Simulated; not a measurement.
**TiOs: response to strain**

Aim: deform TiOs (equal xx and yy strain of +2 %) and compute stress, forces and field gradients with LAPW, PAW and all-electron datasets made for the crystal.

Program: an electronic-structure code. Level of theory: DFT PBEsol, scalar-relativistic. These are calculated values, not measurements.

### 1 The structure to begin with

The structure is cubic, space group Pm-3m (No. 221). The conventional cell has a = 3.080 Å, b = 3.080 Å, c = 3.080 Å, α = 90.00°, β = 90.00°, γ = 90.00°. Ti (site symmetry m-3m) has 8 Os at 2.67 Å as nearest neighbours. Around Os (site symmetry m-3m) lie 8 Ti at 2.67 Å.

As a file:

```cif
data_structure
_symmetry_space_group_name_H-M 'Pm-3m'
_symmetry_Int_Tables_number 221
_cell_length_a 3.0800
_cell_length_b 3.0800
_cell_length_c 3.0800
_cell_angle_alpha 90.000
_cell_angle_beta 90.000
_cell_angle_gamma 90.000
_cell_volume 29.22
loop_
_atom_site_label
_atom_site_type_symbol
_atom_site_symmetry_multiplicity
_atom_site_Wyckoff_symbol
_atom_site_fract_x
_atom_site_fract_y
_atom_site_fract_z
_atom_site_occupancy
Ti1 Ti 1 b 0.50000 0.50000 0.50000 1
Os1 Os 1 a 0.00000 0.00000 0.00000 1
```

The file gives the conventional cell by its symmetry; the runs use the cell typed in the input.

Atoms are numbered in the order of the input: Ti1, Os2.

### 2 The deformed structure

Space group Pm-3m before, P4/mmm after.

### 3 Full-potential LAPW

Contents of input.yaml:

```yaml
crystal:
  lattice:
    - [3.1416, 0.0, 0.0]
    - [0.0, 3.1416, 0.0]
    - [0.0, 0.0, 3.08]
  atoms:
    - { symbol: Ti, position: [0.5, 0.5, 0.5] }
    - { symbol: Os, position: [0.0, 0.0, 0.0] }
kpoints:
  mp_grid: { grid: [13, 13, 13] }
  band_path:
    path:
      - [0.0, 0.0, 0.0]
      - [0.0, 0.5, 0.0]
      - [0.5, 0.5, 0.0]
      - [0.0, 0.0, 0.0]
      - [0.0, 0.0, 0.5]
      - [0.0, 0.5, 0.5]
      - [0.5, 0.5, 0.5]
      - [0.0, 0.0, 0.5]
      - [0.0, 0.5, 0.0]
    npoints: 5
scf:
  occupations: { method: fermi_dirac, width: 0.03 }
hamiltonian:
  xc: pbesol
  pseudopotentials: { kind: all_electron, lapw: { basis_error: 0.0005 } }
output:
  forces: true
  stress: true
  eigenvalues: true
```

Command:

```sh
dft run input.yaml --threads 1 --pin off --max-ram 3072MiB --backend cpu --events-out ev --progress --plain --runs-dir out
```

Output, cut to the lines that bear on the results:

```text
LAPW: plane waves up to 8.685 Å⁻¹, error target 5.0e-4 eV per atom; small_component_spin mean_spin; Ti in spheres of 1.311 Å, 12 of its electrons in bands, Dirac shells []; Os in spheres of 1.392 Å, 40 of its electrons in bands, Dirac shells []
[...]
Pseudopotentials: kind: all_electron
Pseudopotential: Ti, LAPW, valence charge 12, Koelling and Harmon's equation, gaussian nucleus
Pseudopotential: Os, LAPW, valence charge 40, Koelling and Harmon's equation, gaussian nucleus
Functional definition: PBEsol
[...]
Crystal: 2 atoms, lattice volume = 30.399 Å³
Basis set: ecut = 287.3548112783108 eV, 341 PW (Γ), exchange–correlation at level 2
Bands: 32, of which v1, the nominal top of the filled ones, is band 26 counted from 1 (25 counted from 0)
Symmetry: 16 space group operations
Space group: P4/mmm (ITA 123), of the structure as read, at distance tolerance 3.1e-5 Å
k-points: 196 of 2197
[...]
SCF iter   1: F=—  HF=-492501.895403 eV  |F-HF|=—  |Δ(HF+E_count)|=         —  Δρ=3.68e-2  dr2=3.98e-1  ethr=7.64e-4  ⟨swp⟩=2.2  Hψ=39596  notcnv=0
[...]
the basis was enlarged: its passes take 1.7 MiB over the memory plan, 1 of 1 planned eigensolver slots
[...]
SCF iter  10: F=-492501.347790 eV  HF=-492501.347790 eV  |F-HF|=3.98e-8  |Δ(HF+E_count)|=   6.52e-7  Δρ=1.10e-5  dr2=4.74e-8  ethr=6.21e-9  ⟨swp⟩=2.0  Hψ=18637  notcnv=0
[...]
NSCF: frozen V_eff on 41 k-points
SCF converged after 10 iterations
Free energy (F): -492501.347790 eV
[...]
E sigma→0 (E₀):  -492501.347337 eV
Entropy (-TS):   -0.000907 eV (-0.453 meV/atom)
Fermi energy:    22.586264 eV
[...]
--- Forces (eV/Å), atoms counted from 1 ---
  atom   1  Ti     0.00000000    -0.00000000     0.00000000
  atom   2  Os    -0.00000000     0.00000000     0.00000000
[...]
--- Stress (GPa, compression-positive) ---
      -15.575418       0.000000       0.000000
        0.000000     -15.575418       0.000000
        0.000000       0.000000      -9.412149
  P = ⅓ Tr σ = -13.5210 GPa (-135.210 kbar)
--- Band table (eV; the first three rows and the last of 196) ---
[...]
```

Wall time 50 s (1 thread of Intel Xeon Platinum 8488C (Sapphire Rapids), shared host); peak memory 0.8 GiB.

This run gives: pressure -13.52 GPa; no gap.

### 4 Frozen-core PAW

Contents of input.yaml:

```yaml
crystal:
  lattice:
    - [3.1416, 0.0, 0.0]
    - [0.0, 3.1416, 0.0]
    - [0.0, 0.0, 3.08]
  atoms:
    - { symbol: Ti, position: [0.5, 0.5, 0.5] }
    - { symbol: Os, position: [0.0, 0.0, 0.0] }
kpoints:
  mp_grid: { grid: [13, 13, 13] }
scf:
  occupations: { method: fermi_dirac, width: 0.03 }
hamiltonian:
  xc: pbesol
  pseudopotentials: { kind: paw }
output:
  forces: true
  stress: true
  eigenvalues: true
  efg: { contact_densities: true }
```

Command:

```sh
dft run input.yaml --threads 1 --pin off --max-ram 3072MiB --backend cpu --events-out ev --progress --plain --runs-dir out
```

Output, cut to the lines that bear on the results:

```text
Os: output.efg is read without spin–orbit coupling, which moves field gradients at and beside such atoms by some per cent and up to a factor of two; PAW files take it under magnetization.noncollinear and magnetization.spin_orbit
[...]
Pseudopotentials: kind: paw
Pseudopotential: Ti, paw, valence charge 12, recommended cutoff 420 eV (normal)
Pseudopotential: Os, paw, valence charge 16, recommended cutoff 420 eV (normal)
[... 1 set-up line as earlier in the session ...]
[...]
Crystal: 2 atoms, lattice volume = 30.399 Å³
Basis set: ecut = 420 eV, 611 PW (Γ), exchange–correlation on 48×48×48 points (8 copies of the dense FFT grid, shifted against one another)
Bands: 18, of which v1, the nominal top of the filled ones, is band 14 counted from 1 (13 counted from 0)
[... 2 set-up lines as earlier in the session ...]
k-points: 196 of 2197
[...]
  atom   1  Ti     0.00000000     0.00000000     0.00000000
  atom   2  Os     0.00000000     0.00000000     0.00000000
[...]
--- Stress (GPa, compression-positive) ---
      -15.572497       0.000000       0.000000
        0.000000     -15.572497       0.000000
        0.000000       0.000000      -9.409257
  P = ⅓ Tr σ = -13.5181 GPa (-135.181 kbar)
--- PAW observables at the nuclei: V_zz in 10²¹ V/m², potentials from the cell's mean, atoms counted from 1 ---
  atom   1  Ti V_zz =    -0.052620   η = 0.0000   by run symmetry: allowed
            electrostatic potential = -2539.786813 V   contact ρ = 56644.352572 e/Å³
  atom   2  Os V_zz =    -5.582870   η = 0.0000   by run symmetry: allowed
            electrostatic potential = -15460.457044 V   contact ρ = 10298614.692465 e/Å³
--- Band table (eV; the first three rows and the last of 196) ---
  k-point 0: bands = ["-66.6367", "-37.5361", "-26.0027", "-26.0027", "-25.9619", "-13.7934", "-13.7934", "-13.7784", "10.9185", "14.2363", "14.2754", "17.8720", "18.0718", "18.0718", "20.9237", "21.1450", "22.7538", "22.7538"]
[...]
```

Run time: 5.8 s. Hardware: 1 thread of Intel Xeon Platinum 8488C (Sapphire Rapids), shared host; peak memory 0.49 GiB.

Read from it: pressure -13.52 GPa; no gap; Vzz Ti1 -0.05 (η = 0.00), Os2 -5.58 (η = 0.00) (10²¹ V/m²).

### 5 Datasets made for this crystal

input.yaml, as its differences from that of step 4:

```diff
@@ -14,3 +14,3 @@
   xc: pbesol
-  pseudopotentials: { kind: paw }
+  pseudopotentials: { kind: all_electron, datasets: crystal }
 output:
```

Command:

```sh
dft run input.yaml --threads 1 --pin off --max-ram 3072MiB --backend cpu --events-out ev --progress --plain --runs-dir out
```

Output, cut to the lines that bear on the results:

```text
[...]
band count auto-derived: 28 (N_el = 42.0; filled up to band 21; 26 by the electrons, moments and atoms)
Os: output.efg is read without spin–orbit coupling, which moves field gradients at and beside such atoms by some per cent and up to a factor of two; PAW files take it under magnetization.noncollinear and magnetization.spin_orbit
[...]
[... 1 set-up line as earlier in the session ...]
Pseudopotential: Ti, paw, valence charge 12, recommended cutoff 460 eV (normal), Koelling and Harmon's equation, gaussian nucleus
Pseudopotential: Os, paw, valence charge 30, recommended cutoff 460 eV (normal), Koelling and Harmon's equation, gaussian nucleus
[... 1 set-up line as earlier in the session ...]
[...]
Crystal: 2 atoms, lattice volume = 30.399 Å³
Basis set: ecut = 460 eV, 723 PW (Γ), exchange–correlation on 48×48×48 points (8 copies of the dense FFT grid, shifted against one another)
[...]
Fermi energy:    22.586244 eV
[...]
  The terms above E_closure are by the made datasets' own strengths, without shells solved beside the bands.
--- Forces (eV/Å), atoms counted from 1 ---
  atom   1  Ti    -0.00000000    -0.00000000     0.00000000
  atom   2  Os    -0.00000000    -0.00000000     0.00000000
[...]
--- Stress (GPa, compression-positive) ---
      -15.574935       0.000000       0.000000
        0.000000     -15.574935       0.000000
        0.000000       0.000000      -9.412103
  P = ⅓ Tr σ = -13.5207 GPa (-135.207 kbar)
--- PAW observables at the nuclei: V_zz in 10²¹ V/m², potentials from the cell's mean, atoms counted from 1 ---
  atom   1  Ti V_zz =    -0.052988   η = 0.0000   by run symmetry: allowed
            electrostatic potential = -2538.279504 V   contact ρ = 56691.310086 e/Å³
  atom   2  Os V_zz =    -5.636515   η = 0.0000   by run symmetry: allowed
            electrostatic potential = -15457.608545 V   contact ρ = 10292961.808568 e/Å³
--- Band table (eV; the first three rows and the last of 196) ---
[... band rows left out ...]
[...]
```

It took 40 s on 1 thread of Intel Xeon Platinum 8488C (Sapphire Rapids), shared host; peak memory 1.1 GiB.

In short: pressure -13.52 GPa; no gap; Vzz Ti1 -0.05 (η = 0.00), Os2 -5.64 (η = 0.00) (10²¹ V/m²).

### 6 Stress and forces compared

Stress (GPa, compression positive):

```csv
method,xx,yy,zz,yz,xz,xy
LAPW,-15.58,-15.58,-9.41,0.00,0.00,0.00
PAW,-15.57,-15.57,-9.41,0.00,0.00,0.00
crystal datasets,-15.57,-15.57,-9.41,0.00,0.00,0.00
```

| method | pressure (GPa) | Vzz Ti1 (10²¹ V/m²) | Vzz Os2 (10²¹ V/m²) | SCF cycles, all passes |
| --- | --- | --- | --- | --- |
| LAPW | -13.52 | – | – | 10 |
| PAW | -13.52 | -0.05 | -5.58 | 6 |
| crystal datasets | -13.52 | -0.05 | -5.64 | 11 |

### 7 Summary of results

| quantity | value |
| --- | --- |
| pressure | LAPW -13.52, PAW -13.52, crystal datasets -13.52 GPa |
| largest shear or deviatoric stress (LAPW) | 4.11 GPa |

In words: The largest part of the stress beyond the pressure is 4.11 GPa in size, in the zz component; the atoms are carried along and not relaxed. No run of the undeformed cell stands beside it, so the pressure holds what the given cell had before the change. PAW: stress within 0.01 GPa of LAPW. Crystal datasets: stress within 0.01 GPa of LAPW. Spin-orbit coupling is left out, though the cell holds Os; in elements this heavy it can shift bands and gaps by tenths of an eV.
